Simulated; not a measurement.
# HfS3: the cost of one run

Method: DFT r2SCAN, scalar-relativistic, plane waves, PAW.

1 further run of the same task is left out (set aside as unsound or not needed).

## 1. The structure to begin with

Symmetry: P2_1/m, No. 11, monoclinic system. The conventional cell has a = 5.185 Å, b = 3.650 Å, c = 9.247 Å, α = 90.00°, β = 97.44°, γ = 90.00°. Zr (site symmetry m) has 8 S at 2.61 to 2.74 Å as nearest neighbours. Around S (site symmetry m) lie 1 S at 2.07 Å and 2 Zr at 2.62 Å. S (site symmetry m) has 4 Zr at 2.61 to 2.74 Å as nearest neighbours.

As a file:

```cif
data_structure
_symmetry_space_group_name_H-M 'P2_1/m'
_symmetry_Int_Tables_number 11
_cell_length_a 5.1851
_cell_length_b 3.6497
_cell_length_c 9.2471
_cell_angle_alpha 90.000
_cell_angle_beta 97.436
_cell_angle_gamma 90.000
_cell_volume 173.52
loop_
_atom_site_label
_atom_site_type_symbol
_atom_site_symmetry_multiplicity
_atom_site_Wyckoff_symbol
_atom_site_fract_x
_atom_site_fract_y
_atom_site_fract_z
_atom_site_occupancy
Zr1 Zr 2 e 0.28476 0.75000 0.65078 1
S1 S 2 e 0.87430 0.75000 0.17768 1
S2 S 2 e 0.23777 0.25000 0.44723 1
S3 S 2 e 0.52418 0.25000 0.82169 1
```

It goes back to an entry of the Materials Project, which need not be the stable form.

This cell was relaxed beforehand with the same method: volume 21.69 Å³/atom, gap on the mesh 1.50 eV.

## 2. The substitution Zr → Hf

The start of HfS3: fractional positions of relaxed ZrS3, cell scaled by 1.000, a guess from tabulated radii.

## 3. Quick check of gap, pressure and forces (HfS3)

Contents of input.yaml:

```yaml
crystal:
  lattice:
    - [5.1850638975, 0.0, -0.00198953]
    - [0.0, 3.6497172524, 0.0]
    - [-1.1932315125, 0.0, 9.16983205]
  atoms:
    - { symbol: Hf, position: [0.284764143, 0.75, 0.6507822298] }
    - { symbol: Hf, position: [0.715235857, 0.25, 0.3492177702] }
    - { symbol: S, position: [0.8742985985, 0.75, 0.1776770522] }
    - { symbol: S, position: [0.1257014015, 0.25, 0.8223229478] }
    - { symbol: S, position: [0.2377678006, 0.25, 0.4472328729] }
    - { symbol: S, position: [0.7622321994, 0.75, 0.5527671271] }
    - { symbol: S, position: [0.5241755527, 0.25, 0.8216899394] }
    - { symbol: S, position: [0.4758244473, 0.75, 0.1783100606] }
basis:
  ecutwfc: 500
kpoints:
  mp_grid: { grid: [4, 6, 2] }
hamiltonian:
  xc: r2scan
scf:
  occupations: { method: gaussian, width: 0.1 }
output:
  forces: true
  stress: true
  eigenvalues: true
```

Launch:

```console
dft run input.yaml --threads 2 --pin off --max-ram 5120MiB --backend cpu --events-out ev --progress --plain --runs-dir out
```

**Question.** How long does this run take on 2 threads of Arm Neoverse V2, shared host, and how much memory does it need?

About 15 s, with a peak of 0.84 GiB.
